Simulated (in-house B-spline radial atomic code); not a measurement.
# Pu⁸⁰⁺: binding energies from hole states

Aim: the cost of two holes at once in Pu⁸⁰⁺, against the sum of the two single holes.

The numbers are computed with in-house B-spline radial atomic code version 1 (Dirac-Hartree-Fock, average of configuration, Fermi nucleus, basis-set limit), except any that are marked as measured or tabulated.

## 1. The system

| Item | Value |
| --- | --- |
| element | plutonium (Z = 94) |
| charge | +80 |
| electrons | 14 |
| configuration | [Ne] 3s2 3p2 |
| Hamiltonian | Dirac-Coulomb |
| nucleus | Fermi, rms radius 5.895 fm |

Outer shells as boxes (Hund's rule):

[Ne] 3s2 3p2
```
[Ne] core
3s [↑↓]
3p [↑ ][↑ ][  ]
```

The boxes draw the filling by Hund's rule, which heavy ions in jj coupling don't follow; these runs average over all states of the configuration.

Input settings:

```ini
Z = 94
electrons = 14.0
configuration = [Ne] 3s2 3p2
hamiltonian = dirac
method = hf
spin_polarised = False
nucleus = fermi
rms_radius = 5.8948
mass_number = 244
atomic_mass = 244.064204401
speed_of_light = 137.035999084
```

From the earlier run of the reference: total energy -20887.528002 hartree. Levels, eight at most:

```csv
orbital,occupation,energy (eV),<r> (bohr)
1s1/2,2,-130515.4,0.01322
2s1/2,2,-30735.2,0.05404
2p1/2,2,-29979.4,0.04367
2p3/2,4,-25609.6,0.05377
3s1/2,2,-12358.6,0.1332
3p1/2,0.666667,-12108.4,0.1239
3p3/2,1.33333,-10924.0,0.1389
```

Single holes known from earlier runs (ΔSCF): 1s 130480.3 eV, 2s 30729.0 eV, 2p1/2 29969.9 eV, 2p3/2 25603.5 eV, 3s 12358.0 eV, 3p 11318.2 eV.

## 2. The 3s and 3p holes

The settings differ from step 1 so:

```diff
@@ -1,4 +1,4 @@
 Z = 94
-electrons = 14.0
-configuration = [Ne] 3s2 3p2
+electrons = 12.0
+configuration = 1s2 2s2 2p6 3s1 3p1
 hamiltonian = dirac
```

Main fields of the result record, rounded:

```text
{
  "status": "converged",
  "iterations": 7,
  "energy [hartree]": {"total": -20011.4421695, "kinetic": 26257.7035651, "nuclear": -47387.5286934, "coulomb": 1311.20088671, "exact_exchange": -192.817927979},
  "breit [hartree]": {"gaunt": 33.34533, "retardation": -2.858102, "frequency_dependence": -0.9074448},
  "qed [hartree]": {"self_energy": 35.77114, "uehling": -9.334734, "wichmann_kroll": 0.5091677},
  "total_with_corrections [hartree]": -19954.8849591,
  "orbitals [hartree, bohr; first row names the columns]": [
    ["name", "occ", "eps", "<r>"],
    ["1s1/2", 2.0, -4816.7302, 0.013215],
    ["2s1/2", 2.0, -1146.3377, 0.053992],
    ["2p1/2", 2.0, -1119.4314, 0.043589],
    ["2p3/2", 4.0, -958.17747, 0.05366],
    ["3s1/2", 1.0, -466.92025, 0.13232],
    ["3p1/2", 0.33333, -457.90428, 0.123],
    ["3p3/2", 0.66667, -413.69345, 0.13789]
  ],
  "sum_r [bohr^k]": {"-1": 504.2958, "1": 0.7014742, "2": 0.06708019},
  "energy_minus_base [hartree]": 876.085833,
  "energy_minus_base_with_corrections [hartree]": 874.326672
}
```

Run time: 0.2 s. Hardware: 1 thread, shared host.

energy_minus_base is the energy less that of the reference run.

Radial density 4πr²n(r) and radial functions P(r) = rR(r):

| r (bohr) | 4πr²n | 3s1/2 | 3p3/2 |
| --- | --- | --- | --- |
| 0.000934 | 22.92 | 0.6191 | 0.0126 |
| 0.00130 | 34.80 | 0.7548 | 0.0230 |
| 0.00180 | 51.01 | 0.9004 | 0.0415 |
| 0.00251 | 72.54 | 1.0488 | 0.0748 |
| 0.00348 | 97.34 | 1.1702 | 0.1319 |
| 0.00484 | 122.0 | 1.2269 | 0.2295 |
| 0.00672 | 139.2 | 1.1561 | 0.3878 |
| 0.00933 | 141.4 | 0.8820 | 0.6315 |
| 0.0130 | 128.3 | 0.3314 | 0.9796 |
| 0.0180 | 115.5 | -0.4680 | 1.3943 |
| 0.0250 | 124.1 | -1.3519 | 1.7667 |
| 0.0348 | 148.6 | -1.8719 | 1.8269 |
| 0.0483 | 141.8 | -1.4274 | 1.2102 |
| 0.0671 | 85.82 | 0.2172 | -0.2578 |
| 0.0932 | 37.31 | 2.2658 | -2.0645 |
| 0.130 | 21.95 | 3.1107 | -2.9816 |
| 0.180 | 9.373 | 2.1390 | -2.2689 |
| 0.250 | 1.198 | 0.7258 | -0.8951 |
| 0.347 | 0.02913 | 0.1020 | -0.1548 |
| 0.483 | 7.255e-05 | 0.0043 | -0.0086 |

Clear maxima of the radial density (full grid of the record): 0.0079, 0.041 bohr.

X-ray form factor of the spherical density:

```
sinθ/λ (1/Å)  f (electrons)
           0         12.000
         0.1         11.995
         0.2         11.980
         0.3         11.956
         0.4         11.921
         0.6         11.825
         0.8         11.693
           1         11.528
         1.4         11.113
         1.8         10.613
         2.5          9.627
           4          7.575
           6          5.498
```

## 3. The 2s and 2p3/2 holes

In configurations, a minus sign after the shell means j = l − 1/2 and a plus sign j = l + 1/2; the count of electrons follows.

The settings differ from step 2 so:

```diff
@@ -2,3 +2,3 @@
 electrons = 12.0
-configuration = 1s2 2s2 2p6 3s1 3p1
+configuration = 1s2 2s1 2p-2 2p+3 3s2 3p2
 hamiltonian = dirac
```

Main fields:

```text
{
  "status": "converged",
  "iterations": 7,
  "energy [hartree]": {"total": -18802.5858236, "kinetic": 24728.2277176, "nuclear": -44496.5988916, "coulomb": 1120.10642397, "exact_exchange": -154.321073669},
  "breit [hartree]": {"gaunt": 29.90909, "retardation": -2.492272, "frequency_dependence": -0.7355508},
  "qed [hartree]": {"self_energy": 33.89993, "uehling": -8.905836, "wichmann_kroll": 0.4868352},
  "total_with_corrections [hartree]": -18750.3936036,
  "orbitals [hartree, bohr; first row names the columns]": [
    ["name", "occ", "eps", "<r>"],
    ["1s1/2", 2.0, -4840.3176, 0.013212],
    ["2s1/2", 1.0, -1160.7482, 0.053804],
    ["2p1/2", 2.0, -1135.5668, 0.043281],
    ["2p3/2", 3.0, -971.98842, 0.053242],
    ["3s1/2", 2.0, -470.98924, 0.13133],
    ["3p1/2", 0.66667, -463.43875, 0.12183],
    ["3p3/2", 1.3333, -418.03541, 0.13672]
  ],
  "sum_r [bohr^k]": {"-1": 473.5327, "1": 0.8526945, "2": 0.09927348},
  "energy_minus_base [hartree]": 2084.94218,
  "energy_minus_base_with_corrections [hartree]": 2078.81803
}
```

Wall time 0.17 s (1 thread, shared host).

## 4. The 2s and 3p holes

The settings differ from step 3 so:

```diff
@@ -2,3 +2,3 @@
 electrons = 12.0
-configuration = 1s2 2s1 2p-2 2p+3 3s2 3p2
+configuration = 1s2 2s1 2p6 3s2 3p1
 hamiltonian = dirac
```

Main fields:

```text
{
  "status": "converged",
  "iterations": 7,
  "energy [hartree]": {"total": -19333.7153384, "kinetic": 25226.1078849, "nuclear": -45601.2214572, "coulomb": 1214.15030992, "exact_exchange": -172.752075969},
  "breit [hartree]": {"gaunt": 31.56879, "retardation": -2.734154, "frequency_dependence": -0.9319345},
  "qed [hartree]": {"self_energy": 34.06346, "uehling": -8.887402, "wichmann_kroll": 0.4858937},
  "total_with_corrections [hartree]": -19280.1203905,
  "orbitals [hartree, bohr; first row names the columns]": [
    ["name", "occ", "eps", "<r>"],
    ["1s1/2", 2.0, -4828.9275, 0.013215],
    ["2s1/2", 1.0, -1154.5642, 0.053931],
    ["2p1/2", 2.0, -1127.0332, 0.043431],
    ["2p3/2", 4.0, -964.4627, 0.053471],
    ["3s1/2", 2.0, -468.46026, 0.13184],
    ["3p1/2", 0.33333, -460.84754, 0.12242],
    ["3p3/2", 0.66667, -416.16663, 0.13723]
  ],
  "sum_r [bohr^k]": {"-1": 485.2837, "1": 0.777075, "2": 0.08310225},
  "energy_minus_base [hartree]": 1553.81266,
  "energy_minus_base_with_corrections [hartree]": 1549.09124
}
```

Wall time 0.15 s (1 thread, shared host).

## 5. The 2p3/2 and 2p1/2 holes

The settings differ from step 4 so:

```diff
@@ -2,3 +2,3 @@
 electrons = 12.0
-configuration = 1s2 2s1 2p6 3s2 3p1
+configuration = 1s2 2s2 2p-1 2p+3 3s2 3p2
 hamiltonian = dirac
```

Main fields:

```text
{
  "status": "converged",
  "iterations": 7,
  "energy [hartree]": {"total": -18827.8736191, "kinetic": 24771.7101145, "nuclear": -44540.3865433, "coulomb": 1095.56570399, "exact_exchange": -154.762894313},
  "breit [hartree]": {"gaunt": 28.18764, "retardation": -2.347171, "frequency_dependence": -0.727631},
  "qed [hartree]": {"self_energy": 36.00121, "uehling": -9.439381, "wichmann_kroll": 0.513032},
  "total_with_corrections [hartree]": -18775.6531407,
  "orbitals [hartree, bohr; first row names the columns]": [
    ["name", "occ", "eps", "<r>"],
    ["1s1/2", 2.0, -4845.9455, 0.013201],
    ["2s1/2", 2.0, -1160.7497, 0.05364],
    ["2p1/2", 1.0, -1139.6855, 0.043048],
    ["2p3/2", 3.0, -974.62692, 0.053155],
    ["3s1/2", 2.0, -471.60524, 0.13128],
    ["3p1/2", 0.66667, -463.45559, 0.12202],
    ["3p3/2", 1.3333, -418.44992, 0.13659]
  ],
  "sum_r [bohr^k]": {"-1": 474.0099, "1": 0.8622175, "2": 0.1001774},
  "energy_minus_base [hartree]": 2059.65438,
  "energy_minus_base_with_corrections [hartree]": 2053.55849
}
```

Wall time 0.18 s (1 thread, shared host).

## 6. The 1s and 1s holes

The settings differ from step 5 so:

```diff
@@ -2,3 +2,3 @@
 electrons = 12.0
-configuration = 1s2 2s2 2p-1 2p+3 3s2 3p2
+configuration = 2s2 2p6 3s2 3p2
 hamiltonian = dirac
```

Main fields:

```text
{
  "status": "converged",
  "iterations": 7,
  "energy [hartree]": {"total": -11226.9100476, "kinetic": 14262.9780719, "nuclear": -26290.4211359, "coulomb": 920.875207798, "exact_exchange": -120.342191368},
  "breit [hartree]": {"gaunt": 6.372852, "retardation": -0.1998085, "frequency_dependence": -0.003392955},
  "qed [hartree]": {"self_energy": 8.787795, "uehling": -1.958324, "wichmann_kroll": 0.1060228},
  "total_with_corrections [hartree]": -11213.7806947,
  "orbitals [hartree, bohr; first row names the columns]": [
    ["name", "occ", "eps", "<r>"],
    ["2s1/2", 2.0, -1174.3653, 0.053118],
    ["2p1/2", 2.0, -1158.0691, 0.04248],
    ["2p3/2", 4.0, -984.76085, 0.052637],
    ["3s1/2", 2.0, -474.5252, 0.13049],
    ["3p1/2", 0.66667, -468.09252, 0.12057],
    ["3p3/2", 1.3333, -421.01452, 0.1357]
  ],
  "sum_r [bohr^k]": {"-1": 279.7224, "1": 0.9240293, "2": 0.103881},
  "energy_minus_base [hartree]": 9660.61795,
  "energy_minus_base_with_corrections [hartree]": 9615.43094
}
```

It took 0.15 s on 1 thread, shared host.

## 7. Results

| two holes | ΔSCF (eV) | less the two single holes (eV) |
| --- | --- | --- |
| 3s and 3p | 23839.5 | 163.31 |
| 2s and 2p3/2 | 56734.2 | 401.63 |
| 2s and 3p | 42281.4 | 234.12 |
| 2p3/2 and 2p1/2 | 56046.1 | 472.62 |
| 1s and 1s | 262878.8 | 1918.29 |

**Reading.** Two holes cost more than the sum of each, because the second electron leaves a more charged ion. The excess runs from 163.3 eV (3s and 3p) to 1918.3 eV (1s and 1s); it tends to be largest where both holes are compact. Two partly filled shells share a symmetry and can mix in the average, which may lower the energy, in these hole states: 2s and 2p3/2; 2p3/2 and 2p1/2; 2p1/2; 2p3/2. Values are for the free ion, measured from the vacuum level.
